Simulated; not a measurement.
# C6H14S: single points with varied inputs, part 2 of 2

Gaussian basis; the settings change from run to run. Earlier steps stand in the parts before.

### Step 7. BLYP/cc-pVTZ-DK

This run has unrestricted orbitals, atoms shaken by 0.08 Å, a grid of angular degree 23, D4 dispersion, high accuracy.

in.yaml

```yaml
crystal:
  periodic: [false, false, false]
  atoms:
    - {symbol: C, position_ang: [1.459001, -2.064790, -1.994575]}
    - {symbol: C, position_ang: [1.140379, -0.724577, -1.141326]}
    - {symbol: S, position_ang: [-0.311678, -1.096020, -0.302205]}
    - {symbol: C, position_ang: [-0.661768, 0.436849, 0.688978]}
    - {symbol: C, position_ang: [-1.063251, 1.399663, -0.220856]}
    - {symbol: C, position_ang: [-1.819724, 0.152707, 1.576122]}
    - {symbol: C, position_ang: [0.522254, 0.823257, 1.693253]}
    - {symbol: H, position_ang: [0.919562, -2.484315, -2.569708]}
    - {symbol: H, position_ang: [1.750143, -2.839410, -1.187787]}
    - {symbol: H, position_ang: [2.428701, -1.974801, -2.374700]}
    - {symbol: H, position_ang: [2.026803, -0.509290, -0.667458]}
    - {symbol: H, position_ang: [0.864726, -0.110739, -1.980670]}
    - {symbol: H, position_ang: [-0.045860, 1.722056, -0.911903]}
    - {symbol: H, position_ang: [-1.723079, 1.269188, -1.004644]}
    - {symbol: H, position_ang: [-1.203547, 2.588410, 0.117428]}
    - {symbol: H, position_ang: [-2.263197, 1.140935, 2.002116]}
    - {symbol: H, position_ang: [-1.711622, -0.496049, 2.238024]}
    - {symbol: H, position_ang: [-2.878454, 0.025448, 0.759897]}
    - {symbol: H, position_ang: [1.298571, 0.999386, 1.049270]}
    - {symbol: H, position_ang: [0.515489, 0.145526, 2.255758]}
    - {symbol: H, position_ang: [0.148085, 1.667746, 2.072944]}
basis:
  gaussian: {orbitals: cc-pVTZ-DK, final_grid: {core_spheres: 8, valence_spheres: 7, degree: 23}}
magnetization: {spin_polarized: true, initial_magnetization: 0}
hamiltonian: {xc: {name: BLYP}, dispersion: d4}
accuracy: high
output: {forces: true}
```

Run with:

```
> dft run in.yaml --threads 2 --pin off --events-out ev --progress --plain --max-ram 22528MiB --backend cuda --devices 0, --max-vram 18GiB
```

Standard output:

```text
Functional definition: BLYP
  name "BLYP"
  cite "Becke, Phys. Rev. A 38, 3098 (1988) doi:10.1103/PhysRevA.38.3098"
  cite "Lee, Yang & Parr, Phys. Rev. B 37, 785 (1988) doi:10.1103/PhysRevB.37.785"
  parameter beta = 0.0042
  parameter a = 0.04918
  parameter b = 0.132
  parameter c = 0.2533
  parameter d = 0.349
  exchange = b88_x(beta = beta)
  correlation = lyp_c(a = a, b = b, c = c, d = d)
7586 factors; integrals over basis functions are off by at most 7.0e-8 eV
mean field evaluation 1: about -17277.7061 eV, gradient 8.5e1 eV
mean field evaluation 2: about -17205.4984 eV, gradient 1.4e2 eV
mean field evaluation 4: about -17309.1692 eV, gradient 1.8e1 eV
mean field evaluation 8: about -17310.7290 eV, gradient 4.5e-1 eV
mean field evaluation 16: about -17310.7298 eV, gradient 1.4e-4 eV
mean field -17310.72982382 eV, -636.1575873914 hartree, gradient 4.6e-8 eV, S^2 0.000000; 0 other end points of the search recorded, 0 dependent functions left out
the calculation of the forces begins
reference -17310.72992521 eV, -636.1575911172 hartree; 33, 33 occupied and 377, 377 virtual orbitals, 7586 factors
Total energy: -17311.89219640 eV, -636.2003037955 hartree
Relativity: scalar
Atom 0 at     1.459001    -2.064790    -1.994575 Å, force     7.864380     3.720425    10.903760 eV/Å
Atom 1 at     1.140379    -0.724577    -1.141326 Å, force    -1.046226    -2.332462    -4.579881 eV/Å
Atom 2 at    -0.311678    -1.096020    -0.302205 Å, force    -1.569287    -1.195191     2.042428 eV/Å
Atom 3 at    -0.661768     0.436849     0.688978 Å, force     0.547011    -2.239365     2.899155 eV/Å
Atom 4 at    -1.063251     1.399663    -0.220856 Å, force     4.382352     8.622686    -3.598746 eV/Å
Atom 5 at    -1.819724     0.152707     1.576122 Å, force    -5.974842     6.852095    -7.009608 eV/Å
Atom 6 at     0.522254     0.823257     1.693253 Å, force    -2.382914     6.153869   -10.050871 eV/Å
Atom 7 at     0.919562    -2.484315    -2.569708 Å, force    -7.850436    -4.622250    -7.523112 eV/Å
Atom 8 at     1.750143    -2.839410    -1.187787 Å, force    -0.829427     0.530634    -0.784874 eV/Å
Atom 9 at     2.428701    -1.974801    -2.374700 Å, force     1.554939     0.704959    -1.319489 eV/Å
Atom 10 at     2.026803    -0.509290    -0.667458 Å, force     1.774037     0.902921     1.432395 eV/Å
Atom 11 at     0.864726    -0.110739    -1.980670 Å, force     0.429457     1.439849    -0.028122 eV/Å
Atom 12 at    -0.045860     1.722056    -0.911903 Å, force    -2.046565    -0.856464     1.300505 eV/Å
Atom 13 at    -1.723079     1.269188    -1.004644 Å, force    -1.916247    -1.003442    -1.099145 eV/Å
Atom 14 at    -1.203547     2.588410     0.117428 Å, force    -0.153105    -2.794083     0.079604 eV/Å
Atom 15 at    -2.263197     1.140935     2.002116 Å, force     1.209453    -1.289909    -0.115023 eV/Å
Atom 16 at    -1.711622    -0.496049     2.238024 Å, force     0.564288    -5.998047     5.652199 eV/Å
Atom 17 at    -2.878454     0.025448     0.759897 Å, force     2.652601    -0.650313     2.295544 eV/Å
Atom 18 at     1.298571     0.999386     1.049270 Å, force     2.654465     0.329194    -0.847294 eV/Å
Atom 19 at     0.515489     0.145526     2.255758 Å, force     0.994701    -9.790016     8.431913 eV/Å
Atom 20 at     0.148085     1.667746     2.072944 Å, force    -0.858635     3.514909     1.918664 eV/Å
Dipole moment:     0.204309     0.196942    -0.009514 e Å
```

Wall time 15 s (1 × H100 (card shared with other runs) with 2 threads of AMD EPYC 7R13, shared host); peak host memory 1.8 GiB.

Largest force 13.949 eV/Å, dipole 1.36 D, ⟨S²⟩ 0.000.

### Step 8. revPBE/def2-TZVPP

Options: multiplicity 3, a point charge of 0.50 e beside it.

in.yaml

```yaml
crystal:
  periodic: [false, false, false]
  atoms:
    - {symbol: C, position_ang: [1.550809, -2.063700, -1.918250]}
    - {symbol: C, position_ang: [1.157246, -0.800371, -1.175240]}
    - {symbol: S, position_ang: [-0.303605, -1.148676, -0.173311]}
    - {symbol: C, position_ang: [-0.657008, 0.445796, 0.659226]}
    - {symbol: C, position_ang: [-0.965212, 1.536010, -0.356824]}
    - {symbol: C, position_ang: [-1.893425, 0.155928, 1.501783]}
    - {symbol: C, position_ang: [0.498623, 0.859939, 1.558620]}
    - {symbol: H, position_ang: [0.744347, -2.402329, -2.572350]}
    - {symbol: H, position_ang: [1.782446, -2.872966, -1.222316]}
    - {symbol: H, position_ang: [2.434522, -1.881228, -2.534201]}
    - {symbol: H, position_ang: [1.976348, -0.471182, -0.531567]}
    - {symbol: H, position_ang: [0.935726, 0.000387, -1.884656]}
    - {symbol: H, position_ang: [-0.097153, 1.766931, -0.977683]}
    - {symbol: H, position_ang: [-1.786572, 1.238437, -1.011109]}
    - {symbol: H, position_ang: [-1.251296, 2.457383, 0.161085]}
    - {symbol: H, position_ang: [-2.187127, 1.057476, 2.047048]}
    - {symbol: H, position_ang: [-1.697603, -0.634988, 2.229343]}
    - {symbol: H, position_ang: [-2.733034, -0.153622, 0.875355]}
    - {symbol: H, position_ang: [1.402713, 1.070875, 0.983766]}
    - {symbol: H, position_ang: [0.727558, 0.077667, 2.284494]}
    - {symbol: H, position_ang: [0.237398, 1.772830, 2.103990]}
basis:
  gaussian: {orbitals: def2-TZVPP, point_charges: [{charge: 0.50, position_ang: [7.370, -0.620, -0.885]}]}
magnetization: {spin_polarized: true, initial_magnetization: 2}
hamiltonian: {xc: {name: revPBE}}
```

Same command.

Standard output:

```text
Functional definition: revPBE
  name "revPBE"
  cite "Zhang & Yang, Phys. Rev. Lett. 80, 890 (1998) doi:10.1103/PhysRevLett.80.890"
  cite "Perdew, Burke & Ernzerhof, Phys. Rev. Lett. 77, 3865 (1996) doi:10.1103/PhysRevLett.77.3865"
  parameter kappa = 1.245
  parameter beta = 0.06672455060314922
  exchange = pbe_x(kappa = kappa, mu = beta*pi^2/3)
  correlation = pbe_c(beta = beta)
2190 factors; their error is unknown
mean field evaluation 1: about -17250.5598 eV, gradient 7.8e1 eV
mean field evaluation 2: about -17164.1922 eV, gradient 1.4e2 eV
mean field evaluation 4: about -17278.1502 eV, gradient 2.1e1 eV
mean field evaluation 8: about -17280.2567 eV, gradient 4.6e-1 eV
mean field evaluation 16: about -17280.1986 eV, gradient 2.4e-3 eV
mean field evaluation 32: about -17279.5263 eV, gradient 2.2e0 eV
mean field -17280.19853765 eV, -635.0355833193 hartree, gradient 5.8e-5 eV, S^2 2.003848; 4 other end points of the search recorded, 0 dependent functions left out
reference -17280.19860829 eV, -635.0355859152 hartree; 34, 32 occupied and 390, 392 virtual orbitals, 2190 factors
Total energy: -17280.19860829 eV, -635.0355859152 hartree
```

Wall time 5.5 s (1 × H100 (card shared with other runs) with 2 threads of AMD EPYC 7R13, shared host); peak host memory 1 GiB.

⟨S²⟩ 2.004.

### Step 9. PBE0/def2-SVP

This run has density fitting with cc-pVTZ-jkfit.

Edit in.yaml of step 8 so:

```diff
@@ -25,4 +25,4 @@
 basis:
-  gaussian: {orbitals: def2-TZVPP, point_charges: [{charge: 0.50, position_ang: [7.370, -0.620, -0.885]}]}
-magnetization: {spin_polarized: true, initial_magnetization: 2}
-hamiltonian: {xc: {name: revPBE}}
+  gaussian: {orbitals: def2-SVP, fitting: {mean_field: cc-pVTZ-jkfit}}
+hamiltonian: {xc: {name: PBE0}}
+output: {forces: true}
```

Run with:

```
> dft run in.yaml --threads 2 --pin off --events-out ev --progress --plain --max-ram 22528MiB --backend cpu
```

Standard output:

```text
Functional definition: PBE0
  name "PBE0"
  cite "Adamo & Barone, J. Chem. Phys. 110, 6158 (1999) doi:10.1063/1.478522"
  cite "Perdew, Burke & Ernzerhof, Phys. Rev. Lett. 77, 3865 (1996) doi:10.1103/PhysRevLett.77.3865"
  parent pbe
  parameter a = 0.25
  parameter kappa = 0.804
  parameter beta = 0.06672455060314922
  exchange = (1 - a)*pbe_x(kappa = kappa, mu = beta*pi^2/3) + a*exact_x
  correlation = pbe_c(beta = beta)
1015 factors; integrals over basis functions are off by at most 1.1e-1 eV
mean field evaluation 1: about -17255.0921 eV, gradient 6.8e1 eV
mean field evaluation 2: about -17251.4999 eV, gradient 7.7e1 eV
mean field evaluation 4: about -17266.6664 eV, gradient 3.1e0 eV
mean field evaluation 8: about -17266.6872 eV, gradient 4.3e-2 eV
mean field -17266.68717543 eV, -634.5390499163 hartree, gradient 4.0e-5 eV, S^2 0.000000; 0 other end points of the search recorded, 0 dependent functions left out
the calculation of the forces begins
reference -17266.68720854 eV, -634.5390511329 hartree; 33, 33 occupied and 139, 139 virtual orbitals, 1015 factors
Total energy: -17266.68720854 eV, -634.5390511329 hartree
Atom 0 at     1.550809    -2.063700    -1.918250 Å, force    -0.019014     0.215721     0.090228 eV/Å
Atom 1 at     1.157246    -0.800371    -1.175240 Å, force    -0.066176    -0.275555    -0.045054 eV/Å
Atom 2 at    -0.303605    -1.148676    -0.173311 Å, force    -0.133588    -0.240848     0.017714 eV/Å
Atom 3 at    -0.657008     0.445796     0.659226 Å, force    -0.024596     0.116728     0.059608 eV/Å
Atom 4 at    -0.965212     1.536010    -0.356824 Å, force     0.025466    -0.119319     0.122091 eV/Å
Atom 5 at    -1.893425     0.155928     1.501783 Å, force     0.127525     0.040216    -0.083120 eV/Å
Atom 6 at     0.498623     0.859939     1.558620 Å, force    -0.138478    -0.043500    -0.091969 eV/Å
Atom 7 at     0.744347    -2.402329    -2.572350 Å, force    -0.210895    -0.096650    -0.175324 eV/Å
Atom 8 at     1.782446    -2.872966    -1.222316 Å, force     0.061898    -0.220172     0.179427 eV/Å
Atom 9 at     2.434522    -1.881228    -2.534201 Å, force     0.230751     0.029007    -0.167561 eV/Å
Atom 10 at     1.976348    -0.471182    -0.531567 Å, force     0.243799     0.112827     0.160214 eV/Å
Atom 11 at     0.935726     0.000387    -1.884656 Å, force    -0.032621     0.238350    -0.200201 eV/Å
Atom 12 at    -0.097153     1.766931    -0.977683 Å, force     0.225486     0.075095    -0.178381 eV/Å
Atom 13 at    -1.786572     1.238437    -1.011109 Å, force    -0.219707    -0.075268    -0.186140 eV/Å
Atom 14 at    -1.251296     2.457383     0.161085 Å, force    -0.072757     0.242476     0.112059 eV/Å
Atom 15 at    -2.187127     1.057476     2.047048 Å, force    -0.089850     0.221363     0.147149 eV/Å
Atom 16 at    -1.697603    -0.634988     2.229343 Å, force     0.041422    -0.213565     0.195465 eV/Å
Atom 17 at    -2.733034    -0.153622     0.875355 Å, force    -0.229681    -0.088143    -0.158651 eV/Å
Atom 18 at     1.402713     1.070875     0.983766 Å, force     0.254717     0.060862    -0.140699 eV/Å
Atom 19 at     0.727558     0.077667     2.284494 Å, force     0.072810    -0.210234     0.197472 eV/Å
Atom 20 at     0.237398     1.772830     2.103990 Å, force    -0.046513     0.230610     0.145672 eV/Å
Dipole moment:     0.152451     0.275438    -0.020670 e Å
```

Run time: 3.7 s. Hardware: 2 threads of AMD EPYC 7R13, shared host; peak memory 0.43 GiB.

Largest force 0.313 eV/Å, dipole 1.52 D.

### Step 10. HSE06/ANO-RCC-VTZP

Options: multiplicity 3, a point charge of 0.50 e beside it, D4 dispersion.

Edit in.yaml of step 9 so:

```diff
@@ -25,4 +25,5 @@
 basis:
-  gaussian: {orbitals: def2-SVP, fitting: {mean_field: cc-pVTZ-jkfit}}
-hamiltonian: {xc: {name: PBE0}}
+  gaussian: {orbitals: ANO-RCC-VTZP, point_charges: [{charge: 0.50, position_ang: [5.311, -0.253, 0.975]}]}
+magnetization: {spin_polarized: true, initial_magnetization: 2}
+hamiltonian: {xc: {name: HSE06}, dispersion: d4}
 output: {forces: true}
```

Run with:

```
> dft run in.yaml --threads 2 --pin off --events-out ev --progress --plain --max-ram 22528MiB --backend cuda --devices 0, --max-vram 18GiB
```

Standard output:

```text
Functional definition: HSE06
  name "HSE06"
  cite "Heyd, Scuseria & Ernzerhof, J. Chem. Phys. 118, 8207 (2003) doi:10.1063/1.1564060"
  cite "Krukau, Vydrov, Izmaylov & Scuseria, J. Chem. Phys. 125, 224106 (2006) doi:10.1063/1.2404663"
  cite "Heyd & Scuseria, J. Chem. Phys. 120, 7274 (2004) doi:10.1063/1.1668634"
  cite "Ernzerhof & Perdew, J. Chem. Phys. 109, 3313 (1998) doi:10.1063/1.476928"
  cite "Perdew, Burke & Ernzerhof, Phys. Rev. Lett. 77, 3865 (1996) doi:10.1103/PhysRevLett.77.3865"
  parent pbe
  parameter a = 0.25
  parameter omega = 0.11/bohr
  # The whole range is PBE's own exchange, as in plane waves. The composition of these papers is wPBEh.
  exchange = pbe_x - a*pbe_x_sr(omega) + a*exact_x_sr(omega)
  correlation = pbe_c
2530 factors; their error is unknown
199 factors; integrals over basis functions are off by at most 6.4e-7 eV
mean field evaluation 1: about -17283.9569 eV, gradient 6.6e1 eV
mean field evaluation 2: about -17248.6094 eV, gradient 1.0e2 eV
mean field evaluation 4: about -17304.0980 eV, gradient 1.2e1 eV
mean field evaluation 8: about -17304.8216 eV, gradient 9.6e-1 eV
mean field evaluation 16: about -17304.8614 eV, gradient 2.9e-3 eV
mean field evaluation 32: about -17304.7687 eV, gradient 2.4e0 eV
mean field -17304.86140899 eV, -635.9419271239 hartree, gradient 2.8e-5 eV, S^2 2.006227; 3 other end points of the search recorded, 0 dependent functions left out
the calculation of the forces begins
reference -17304.86152138 eV, -635.9419312545 hartree; 34, 32 occupied and 376, 378 virtual orbitals, 2530 factors
Total energy: -17305.27388386 eV, -635.9570852961 hartree
Relativity: scalar
Atom 0 at     1.550809    -2.063700    -1.918250 Å, force    -0.149774    -0.270392    -0.045819 eV/Å
Atom 1 at     1.157246    -0.800371    -1.175240 Å, force     0.238317    -0.354478    -0.545496 eV/Å
Atom 2 at    -0.303605    -1.148676    -0.173311 Å, force    -0.085457    -0.060370     0.033889 eV/Å
Atom 3 at    -0.657008     0.445796     0.659226 Å, force    -0.336987     0.617697     0.445046 eV/Å
Atom 4 at    -0.965212     1.536010    -0.356824 Å, force     0.158617    -0.120549    -0.524188 eV/Å
Atom 5 at    -1.893425     0.155928     1.501783 Å, force    -0.144933    -0.181049     0.012580 eV/Å
Atom 6 at     0.498623     0.859939     1.558620 Å, force     0.513509    -0.251616    -0.075776 eV/Å
Atom 7 at     0.744347    -2.402329    -2.572350 Å, force     0.023456    -0.000206    -0.033398 eV/Å
Atom 8 at     1.782446    -2.872966    -1.222316 Å, force     0.067454     0.055938     0.003467 eV/Å
Atom 9 at     2.434522    -1.881228    -2.534201 Å, force    -0.045369     0.108572     0.137656 eV/Å
Atom 10 at     1.976348    -0.471182    -0.531567 Å, force     0.400888     0.212179     0.496970 eV/Å
Atom 11 at     0.935726     0.000387    -1.884656 Å, force    -0.138659     0.282212     0.093562 eV/Å
Atom 12 at    -0.097153     1.766931    -0.977683 Å, force    -0.035176     0.021273     0.068979 eV/Å
Atom 13 at    -1.786572     1.238437    -1.011109 Å, force    -0.039291     0.104758    -0.017573 eV/Å
Atom 14 at    -1.251296     2.457383     0.161085 Å, force    -0.007590    -0.167893     0.081071 eV/Å
Atom 15 at    -2.187127     1.057476     2.047048 Å, force     0.073097    -0.057795    -0.074069 eV/Å
Atom 16 at    -1.697603    -0.634988     2.229343 Å, force    -0.047181     0.042674     0.008607 eV/Å
Atom 17 at    -2.733034    -0.153622     0.875355 Å, force    -0.015946     0.029011     0.071652 eV/Å
Atom 18 at     1.402713     1.070875     0.983766 Å, force    -0.026124    -0.016300     0.048601 eV/Å
Atom 19 at     0.727558     0.077667     2.284494 Å, force     0.064678     0.081440     0.017097 eV/Å
Atom 20 at     0.237398     1.772830     2.103990 Å, force    -0.165666    -0.062710    -0.044428 eV/Å
Dipole moment:    -2.082175     0.099698    -0.106681 e Å
```

Run time: 15 s. Hardware: 1 × H100 (card shared with other runs) with 2 threads of AMD EPYC 7R13, shared host; peak host memory 1.7 GiB.

Largest force 0.833 eV/Å, dipole 10.03 D, ⟨S²⟩ 2.006.

### Step 11. The runs in one table

| level | charge | multiplicity | geometry | functions | energy (eV) | time |
| --- | --- | --- | --- | --- | --- | --- |
| revPBE/def2-SVPD | 0 | 1 | relaxed | 259 | -17274.762 | 7.5 s |
| wB97/x2c-TZVPPall | -1 | 2 | scaled | 424 | -17301.061 | 9 s |
| r2SCAN50/6-31G | 1 | 2 | relaxed | 95 | -17269.407 | 26 s |
| wPBEh/def2-mTZVPP | 1 | 2 | relaxed | 211 | -17269.683 | 36 s |
| wB97X-V/cc-pVDZ | -1 | 2 | scaled | 172 | -17278.319 | 74 s |
| BLYP/cc-pVTZ-DK | 0 | 1 | shaken | 410 | -17311.892 | 15 s |
| revPBE/def2-TZVPP | 0 | 3 | relaxed, point charge | 424 | -17280.199 | 5.5 s |
| PBE0/def2-SVP | 0 | 1 | relaxed | 172 | -17266.687 | 3.7 s |
| HSE06/ANO-RCC-VTZP | 0 | 3 | relaxed, point charge | 410 | -17305.274 | 15 s |

### Step 12. Results

The summary covers parts 1 to 2.

| quantity | value |
| --- | --- |
| runs | 9 |
| quickest | PBE0/def2-SVP, 3.7 s |
| slowest | wB97X-V/cc-pVDZ, 74 s |
| spread of total energies, same state and geometry | 8.1 eV |
| dipole, same state and geometry | 1.52 to 1.61 D |

wB97X-V/cc-pVDZ took 20 times as long as PBE0/def2-SVP. The jobs differ in tasks and options as well as level. The totals spread over 8 eV; they can't be compared across methods or bases. At the PBE0-D4/def2-TZVP geometry and in the same state, the sound runs without point charges leave forces up to 0.87 eV/Å (revPBE/def2-SVPD), against 13.9 eV/Å where the atoms were moved.
